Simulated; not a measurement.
## CrAuS2: the effect of functional

CrAuS2:

```
CELL_PARAMETERS angstrom
1.78235 1.02904 7.15511
-1.78235 1.02904 7.15511
0.00000 -2.05808 7.15511
ATOMIC_POSITIONS crystal
Au 0.00000 0.00000 0.00000
Cr 0.50000 0.50000 0.50000
S 0.10768 0.10768 0.10768
S 0.89232 0.89232 0.89232
```

The cell comes from a database or a generator and needn't be the stable form of this composition.

The cell isn't the ideal one: volume scaled by 1.02.

Alike in all runs:

| Item | Value |
| --- | --- |
| Program | unnamed code |
| Task | single point |
| Potentials or basis | all-electron LAPW, scalar-relativistic |
| Cutoff | 285 eV (chosen from the basis error) |
| Basis error allowed | 0.002 eV/atom |
| k mesh | 9 × 9 × 9 |
| Occupations | fermi-dirac, width 0.05 eV |
| Spin | collinear spin, ferromagnetic start |
| Starting moments | [0.0, 3.0, 0.0, 0.0] μB |

| functional | gap on the mesh (eV) | pressure (GPa) |
| --- | --- | --- |
| LDA | 0.41 | -8.4 |
| PBEsol | 0.59 | -5.5 |
| r2SCAN | ? | ? |

**Question.** What does the run with functional r2SCAN give?

**Answer.** gap on the mesh 1.15 eV; pressure -1.9 GPa.

Caveats: spin-orbit coupling is left out, which moves the levels of the heavy elements; an odd mesh through Γ misses points on the zone boundary, where band edges often lie; a cell with one magnetic atom can't hold antiferromagnetic order, which such compounds often take.

Wall time of the runs with 4 atoms in the input: PBEsol single point, 69 s; LDA single point, 69 s; r2SCAN single point, 99 s. They ran on 4 threads of Intel Xeon at 2.7 GHz. Launch command: `dft run input.yaml --threads 4 --pin off --max-ram 12288MiB --backend cpu --events-out ev --progress --plain --runs-dir out`. The times give a sense of scale, and aren't a controlled comparison. The hosts were shared, and the program was a development build.
